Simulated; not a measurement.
# LaMgNi4: where the electrons are, part 2 of 2

For LaMgNi4 at its listed geometry, this session asks how the density differs from that of free atoms, which states sit where, how expansion changes the bonding charge and how the density follows a moved atom.

DFT PBEsol, scalar-relativistic, plane waves, PAW. The steps go on from the part before.

### 5 The cell at 106 % of its volume

Fractional coordinates and the k mesh are kept.

File input.yaml:

```yaml
crystal:
  lattice:
    - [0.0, 3.6060498344, 3.6060498344]
    - [3.6060498344, 0.0, 3.6060498344]
    - [3.6060498344, 3.6060498344, 0.0]
  atoms:
    - { symbol: La, position: [0.0, 0.0, 0.0] }
    - { symbol: Mg, position: [0.25, 0.25, 0.25] }
    - { symbol: Ni, position: [0.62321954, 0.62321954, 0.62321954] }
    - { symbol: Ni, position: [0.62321954, 0.62321954, 0.13034139] }
    - { symbol: Ni, position: [0.13034139, 0.62321954, 0.62321954] }
    - { symbol: Ni, position: [0.62321954, 0.13034139, 0.62321954] }
basis:
  ecutwfc: 420
  fft_grid_basis: typed
kpoints:
  mp_grid: { grid: [8, 8, 8] }
hamiltonian:
  xc: pbesol
  pseudopotentials: { kind: paw }
scf:
  occupations: { method: gaussian, width: 0.05 }
output:
  forces: true
  stress: true
  eigenvalues: true
  bader: true
  write_density: true
  volumetric_format: npy
  elf: true
```

Launch:

```
$ dft run input.yaml --threads 2 --pin off --max-ram 4096MiB --backend cpu --events-out ev --progress --plain --runs-dir out
```

The program printed:

```text
Warning: RAYON_NUM_THREADS=2 ignored (pool sized by the plan → 2); use --threads N
Engine: dft, aarch64-unknown-linux-gnu
Pseudopotentials: kind: paw
Pseudopotential: La, paw, valence charge 11, recommended cutoff 420 eV (normal), La.paw
Pseudopotential: Mg, paw, valence charge 10, recommended cutoff 420 eV (normal), Mg.paw
Pseudopotential: Ni, paw, valence charge 18, recommended cutoff 420 eV (normal), Ni.paw
Functional definition: PBEsol
  exchange = pbesol_x
  correlation = pbesol_c
Crystal: 6 atoms, lattice volume = 93.783 Å³
Basis set: ecut = 420 eV, 1837 PW (Γ), exchange–correlation on 72×72×72 points (8 copies of the dense FFT grid, shifted against one another)
Bands: 56, of which v1, the nominal top of the filled ones, is band 47 counted from 1 (46 counted from 0)
Symmetry: 24 space group operations
Space group: F-43m (ITA 216), of the structure as read, at distance tolerance 4.5e-5 Å
k-points: 29 of 512 (time reversal used)
Non-local potential: La, projectors of the file, l = 0: 3, l = 1: 2, l = 2: 2, l = 3: 3
Non-local potential: Mg, projectors of the file, l = 0: 3, l = 1: 2, l = 2: 1
Non-local potential: Ni, projectors of the file, l = 0: 3, l = 1: 2, l = 2: 3, l = 3: 1
PAW form: soft (Blöchl's): semilocal exchange-correlation on the pseudo side does not see the compensation charge
PAW frozen core: La, regenerated for the run's functional, and the local potential with it (the file was generated under x = pbe(κ = 0.804, μ = 0.2195149727645171), c = pbe(β = 0.06672455060314922))
PAW frozen core: Mg, regenerated for the run's functional, and the local potential with it (the file was generated under x = pbe(κ = 0.804, μ = 0.2195149727645171), c = pbe(β = 0.06672455060314922))
PAW frozen core: Ni, regenerated for the run's functional, and the local potential with it (the file was generated under x = pbe(κ = 0.804, μ = 0.2195149727645171), c = pbe(β = 0.06672455060314922))
PAW one-centre angular grid: La, 590 points (default); XC on 64 Gauss nodes
PAW one-centre angular grid: Mg, 110 points (default); XC on 64 Gauss nodes
PAW one-centre angular grid: Ni, 590 points (default); XC on 64 Gauss nodes
Initial density: superposition of atomic densities (neutral atoms: chi_scale 0, normalization atom), corrected by the library's trained network
Initial wavefunctions: pseudopotential atomic-orbital guess
Functional: x = pbesol(κ = 0.804, μ = 0.12345679012345678), c = pbesol(β = 0.046)
SCF iter   1: F=—  HF=-31294.861764 eV  |F-HF|=—  |Δ(HF+E_count)|=         —  Δρ=2.99e-2  dr2=6.05e-1  ethr=1.77e-3  ⟨swp⟩=5.9  Hψ=5503  notcnv=0  defer=11
preconditioner: auto → Kerker (q_TF=auto, 2.724 Å⁻¹)  [metal: Δε(μ)=0.023 eV  Ē_g=5.651 eV  σ=0.050 eV  W_gap=0.25  n_scr=26 (ndim 8)  ℏωp=27.4 eV  f_vac=0.000  D(μ)=8.05/eV (n_scr^D=112)]
SCF iter   2: F=—  HF=-31294.808992 eV  |F-HF|=—  |Δ(HF+E_count)|=   5.28e-2  Δρ=5.99e-3  dr2=3.43e-2  ethr=6.50e-4  ⟨swp⟩=2.0  Hψ=2024  notcnv=0  defer=118
SCF iter   3: F=—  HF=-31294.805749 eV  |F-HF|=—  |Δ(HF+E_count)|=   3.24e-3  Δρ=1.29e-3  dr2=3.02e-3  ethr=3.69e-5  ⟨swp⟩=2.0  Hψ=2623  notcnv=0  defer=129
SCF iter   4: F=—  HF=-31294.805270 eV  |F-HF|=—  |Δ(HF+E_count)|=   4.79e-4  Δρ=2.57e-4  dr2=1.55e-4  ethr=3.25e-6  ⟨swp⟩=2.0  Hψ=2294  notcnv=0  defer=129
SCF iter   5: F=—  HF=-31294.805238 eV  |F-HF|=—  |Δ(HF+E_count)|=   3.23e-5  Δρ=1.17e-4  dr2=1.79e-5  ethr=1.67e-7  ⟨swp⟩=2.0  Hψ=2613  notcnv=0  defer=129
SCF iter   6: F=—  HF=-31294.805241 eV  |F-HF|=—  |Δ(HF+E_count)|=   2.76e-6  Δρ=6.07e-5  dr2=4.81e-6  ethr=1.93e-8  ⟨swp⟩=2.0  Hψ=2775  notcnv=0  defer=129
SCF iter   7: F=—  HF=-31294.805240 eV  |F-HF|=—  |Δ(HF+E_count)|=   8.14e-7  Δρ=2.02e-5  dr2=3.96e-7  ethr=5.18e-9  ⟨swp⟩=2.0  Hψ=2583  notcnv=0  defer=129
SCF iter   8: F=-31294.805240 eV  HF=-31294.805240 eV  |F-HF|=4.84e-8  |Δ(HF+E_count)|=   1.21e-7  Δρ=8.32e-6  dr2=7.20e-8  ethr=1.08e-10  ⟨swp⟩=10.5  Hψ=7395  notcnv=0
SCF 1 converged in 8 iterations: F = -31294.805240 eV  dr2 = 7.20e-8
SCF converged after 8 iterations
Free energy (F): -31294.805240 eV
Harris-Foulkes:  -31294.805240 eV  (|F-HF|=4.84e-8)
Internal energy: -31294.794325 eV  (E = F + TS)
E sigma→0 (E₀):  -31294.799782 eV
Entropy (-TS):   -0.010915 eV (-1.819 meV/atom)
Fermi energy:    13.733303 eV
--- Per-component energies (eV) ---
  E_band       = -1689.405969
  E_kinetic    = 1403.853840
  E_local      = -19083.523003  (includes V_loc(G=0)·N_el)
  E_nonlocal   = 2747.646101
  E_hartree    = 8033.045754
  E_xc         = -503.748740
  E_vxc        = -620.152738  (∫ρ·V_xc dr)
  E_paw        = -11999.043365  (= ΣΔE_a)
  E_vpaw       = -2203.289428  (= ΣTr[D̂ρ^β])
  E_aug_tail   = 0.001890  (compensation charges beyond the density's cutoff)
  E_ewald      = -11894.044329
  E_core_change = 1.017527  (= ΣΔE_core)
  E_smearing   = -0.010915  (= −TS)
  E_closure    = -0.000000  (closes the sum)
  Σ components = -31294.805240   (vs F -31294.805240, Δ=0.00e0)
--- Forces (eV/Å), atoms counted from 1 ---
  atom   1  La    -0.00000000    -0.00000000     0.00000000
  atom   2  Mg     0.00000000    -0.00000000    -0.00000000
  atom   3  Ni    -0.01181577    -0.01181577    -0.01181577
  atom   4  Ni     0.01181577     0.01181577    -0.01181577
  atom   5  Ni    -0.01181577     0.01181577     0.01181577
  atom   6  Ni     0.01181577    -0.01181577     0.01181577
  max |Σ_I F_I| component: 1.28e-16 eV/Å
--- Stress (GPa, compression-positive) ---
       -8.145760      -0.000000       0.000000
       -0.000000      -8.145760      -0.000000
        0.000000      -0.000000      -8.145760
  P = ⅓ Tr σ = -8.1458 GPa (-81.458 kbar)
--- Band table (eV; the first three rows and the last of 29) ---
  k-point 0: bands = ["-88.6469", "-88.6302", "-88.6302", "-88.6302", "-61.2760", "-49.3713", "-49.2586", "-49.2586", "-49.2586", "-49.1515", "-49.1515", "-49.1327", "-49.1327", "-49.1327", "-49.1018", "-49.1018", "-49.1018", "-28.2226", "-28.2226", "-28.2226", "-17.8044", "-1.7456", "-1.7456", "-1.7456", "6.8063", "10.3529", "10.6794", "10.6794", "10.6794", "11.4785", "11.4785", "11.4785", "11.6008", "11.6008", "12.9777", "12.9777", "12.9777", "13.0111", "13.0111", "13.0563", "13.0563", "13.0563", "13.8026", "13.8026", "13.8026", "13.9048", "13.9048", "13.9048", "14.2737", "14.4115", "14.4115", "16.7730", "16.7869", "16.7869", "16.7869", "16.9701"]
  k-point 1: bands = ["-88.6465", "-88.6306", "-88.6302", "-88.6302", "-61.2760", "-49.3679", "-49.2604", "-49.2578", "-49.2578", "-49.1507", "-49.1507", "-49.1344", "-49.1326", "-49.1326", "-49.1034", "-49.1034", "-49.1018", "-28.2226", "-28.2226", "-28.2226", "-17.8033", "-1.7700", "-1.7472", "-1.7472", "6.9902", "10.3507", "10.6618", "10.6976", "10.6976", "11.4432", "11.5056", "11.5056", "11.6474", "11.6474", "12.8760", "12.8841", "12.8841", "12.9666", "12.9666", "13.0483", "13.0743", "13.0743", "13.3947", "13.3947", "13.4857", "13.9048", "14.0042", "14.0042", "14.3071", "14.8527", "14.8527", "16.5286", "16.8153", "16.8153", "16.9718", "16.9718"]
  k-point 2: bands = ["-88.6453", "-88.6319", "-88.6302", "-88.6302", "-61.2760", "-49.3588", "-49.2656", "-49.2561", "-49.2561", "-49.1486", "-49.1486", "-49.1384", "-49.1323", "-49.1323", "-49.1076", "-49.1076", "-49.1018", "-28.2227", "-28.2226", "-28.2226", "-17.8008", "-1.8274", "-1.7512", "-1.7512", "7.5036", "10.1543", "10.7453", "10.7453", "10.7969", "11.3869", "11.5570", "11.5570", "11.7923", "11.7923", "12.5413", "12.5413", "12.6062", "12.7831", "12.7831", "12.8113", "13.0293", "13.0631", "13.0631", "13.2533", "13.2533", "13.9048", "14.1783", "14.1783", "14.2932", "15.3841", "15.3841", "16.6524", "16.8719", "16.8719", "16.9727", "16.9727"]
  k-point 28: bands = ["-88.6402", "-88.6369", "-88.6302", "-88.6302", "-61.2760", "-49.3199", "-49.3013", "-49.2488", "-49.2487", "-49.1483", "-49.1459", "-49.1374", "-49.1345", "-49.1251", "-49.1194", "-49.1127", "-49.1123", "-28.2227", "-28.2227", "-28.2226", "-17.7950", "-1.8427", "-1.8340", "-1.7952", "9.3185", "9.9694", "10.0925", "10.9299", "11.3558", "11.5617", "11.5677", "11.7882", "11.8195", "11.8891", "11.9915", "11.9920", "12.2564", "12.3527", "12.3777", "12.5164", "12.7460", "12.7515", "12.8945", "12.9143", "13.2629", "13.3217", "13.7283", "13.9091", "15.4679", "16.1485", "16.5276", "16.7777", "16.8572", "16.9119", "16.9130", "17.0900"]
--- Bader charges: 6 sites ---
  site symbol  charge [e]  shift [e]
     0     La      1.0697     0.0000
     1     Mg      1.4288     0.0000
     2     Ni     -0.6246     0.0000
     3     Ni     -0.6246     0.0000
     4     Ni     -0.6246     0.0000
     5     Ni     -0.6246     0.0000
  estimated error of the sums over rays = 4.8e-4 e
```

It took 39 s on 2 threads of Arm Neoverse N1, shared host; peak memory 0.44 GiB.

Deformation density at this volume.

Deformation density in a lattice plane of the grid's cell (edges 5.10 and 5.10 Å, at 0.623 of the third edge), which holds Ni.

Ten even steps from ' ' (-84.83 × 10⁻³ e/Å³) to '@' (187.07 × 10⁻³ e/Å³):
```
------::::::::::--------------::::::::::--------
------------------------------------------------
------------------------------------------------
::::----------------------::::::--------------::
..  --++==------------==++==    ::::--------::::
::  --@@++::----------::--%%**..::::::------::::
::  ==@@++  ..--------::  ::%%**::....::------::
..  --@@**  ..::--------....--####..  ::------::
::::==@@**  ::::::------::::::::##%%--::--------
----==++==  ..::::----------::    ==++==--------
------------::::--------------::::--==----------
------------------------------------------------
------------------------------------------------
::::::::--------------::::::::::--------------::
::::::::::::----------::..::::..::----------::::
::::::::::::::----------..........----------::::
::::::::::::::::------==++%%@@@@@@##==--------::
::::::::::::::::--------==**######**====------::
::::::::::::::::::----------..  ..    ::--------
--::::::::::::::::----------::..::::..::--------
```
Columns run along the first of these edges and rows up along the second, over one cell in 24 and 20 even steps from the bottom left corner. Atoms in the plane (fractional): Ni at (0.62, 0.62), Ni at (0.62, 0.13), Ni at (0.13, 0.62).

What does the deformation density say about the bonding?

- Ni–Ni (2.51 Å): Δρ is +0.02 e/Å³ at the midpoint.
- Mg–Ni (2.99 Å): Δρ is −0.006 e/Å³ at the midpoint.
- La–Ni (2.99 Å): Δρ is about zero at the midpoint.
- Outside the cores the largest gain is 0.05 e/Å³, at the edge of the Ni core regions, and the largest loss 0.05 e/Å³, at the edge of the Mg core regions.
- In all about 0.12 e an atom is rearranged against the free atoms.
- Bader charges: La +1.07, Mg +1.43 and Ni −0.62 e.

Does the calculation give a gap?

It is a metal at this level of theory.

### 6 Moving Mg2 by 0.15 Å

The shift is (0.150, 0.000, 0.000) Å; all periodic copies of the atom move with it.

File input.yaml:

```yaml
crystal:
  lattice:
    - [0.0, 3.5366854507, 3.5366854507]
    - [3.5366854507, 0.0, 3.5366854507]
    - [3.5366854507, 3.5366854507, 0.0]
  atoms:
    - { symbol: La, position: [0.0, 0.0, 0.0] }
    - { symbol: Mg, position: [0.2287937036, 0.2712062964, 0.2712062964] }
    - { symbol: Ni, position: [0.62321954, 0.62321954, 0.62321954] }
    - { symbol: Ni, position: [0.62321954, 0.62321954, 0.13034139] }
    - { symbol: Ni, position: [0.13034139, 0.62321954, 0.62321954] }
    - { symbol: Ni, position: [0.62321954, 0.13034139, 0.62321954] }
basis:
  ecutwfc: 420
  fft_grid_basis: typed
kpoints:
  mp_grid: { grid: [8, 8, 8] }
hamiltonian:
  xc: pbesol
  pseudopotentials: { kind: paw }
scf:
  occupations: { method: gaussian, width: 0.05 }
output:
  forces: true
  stress: true
  eigenvalues: true
  bader: true
  write_density: true
  volumetric_format: npy
```

Launch:

```
$ dft run input.yaml --threads 2 --pin off --max-ram 4096MiB --backend cpu --events-out ev --progress --plain --runs-dir out
```

The program printed, shortened:

```text
Warning: RAYON_NUM_THREADS=2 ignored (pool sized by the plan → 2); use --threads N
[...]
[... 5 set-up lines as earlier in the session ...]
[...]
Crystal: 6 atoms, lattice volume = 88.475 Å³
Basis set: ecut = 420 eV, 1759 PW (Γ), exchange–correlation on 72×72×72 points (8 copies of the dense FFT grid, shifted against one another)
Bands: 56, of which v1, the nominal top of the filled ones, is band 47 counted from 1 (46 counted from 0)
Symmetry: 4 space group operations
Space group: Imm2 (ITA 44), of the structure as read, at distance tolerance 4.5e-5 Å
k-points: 95 of 512 (time reversal used)
[...]
Entropy (-TS):   -0.011065 eV (-1.844 meV/atom)
Fermi energy:    14.754230 eV
[...]
--- Forces (eV/Å), atoms counted from 1 ---
  atom   1  La     0.49317553     0.00000000    -0.00000000
  atom   2  Mg    -0.66571860    -0.00000000     0.00000000
  atom   3  Ni     0.07459479    -0.00869460    -0.00869460
  atom   4  Ni     0.01167347    -0.02209269     0.02209269
  atom   5  Ni     0.07459479     0.00869460     0.00869460
  atom   6  Ni     0.01167347     0.02209269    -0.02209269
[...]
--- Stress (GPa, compression-positive) ---
       -2.123206       0.000000       0.000000
       -0.000000      -2.106258      -1.542416
        0.000000      -1.542416      -2.106258
  P = ⅓ Tr σ = -2.1119 GPa (-21.119 kbar)
--- Band table (eV; the first three rows and the last of 95) ---
[...]
--- Bader charges: 6 sites ---
  site symbol  charge [e]  shift [e]
     0     La      1.0189     0.0000
     1     Mg      1.4514     0.0000
     2     Ni     -0.6293     0.0000
     3     Ni     -0.6058     0.0000
     4     Ni     -0.6293     0.0000
     5     Ni     -0.6059     0.0000
  estimated error of the sums over rays = 7.5e-4 e
```

It took 89 s on 2 threads of Arm Neoverse N1, shared host; peak memory 0.6 GiB.

Change of the density less the rigid motion of the neutral atom's own density.

About 0.06 e is rearranged in the cell. The largest gain outside the cores, 0.007 e/Å³, lies at the edge of the Ni core regions, and the largest loss, 0.006 e/Å³, 1.0 Å from a Ni nucleus.

The force on it changes by 0.67 eV/Å along the move, against it: a stiffness of about 4.4 eV/Å² for this sublattice shift.

### 7 Results

What follows sums up all 2 parts.

```
                          quantity                                                             value
                   gap on the mesh                                                      none (metal)
                          pressure                                                          -2.3 GPa
                     Bader charges                                    La +1.02, Mg +1.45, Ni -0.62 e
     the states at the Fermi level                                                      Ni 3d (80 %)
                   at 106 % volume  -8.1 GPa, gap none (metal), Bader La +1.07, Mg +1.43, Ni -0.62 e
stiffness against the shift of Mg2                                                         4.4 eV/Å²
```

What this shows: Ni–Ni (2.47 Å): Δρ is +0.02 e/Å³ at the midpoint. Mg–Ni (2.93 Å): Δρ is −0.007 e/Å³ at the midpoint. Ni–Ni goes from 2.47 to 2.51 Å with the volume, and the deformation density at its midpoint stays at +0.02 e/Å³. Spin-orbit coupling is left out for La. Spin polarisation is off in the runs that give these values; a magnetic solution could lie lower.
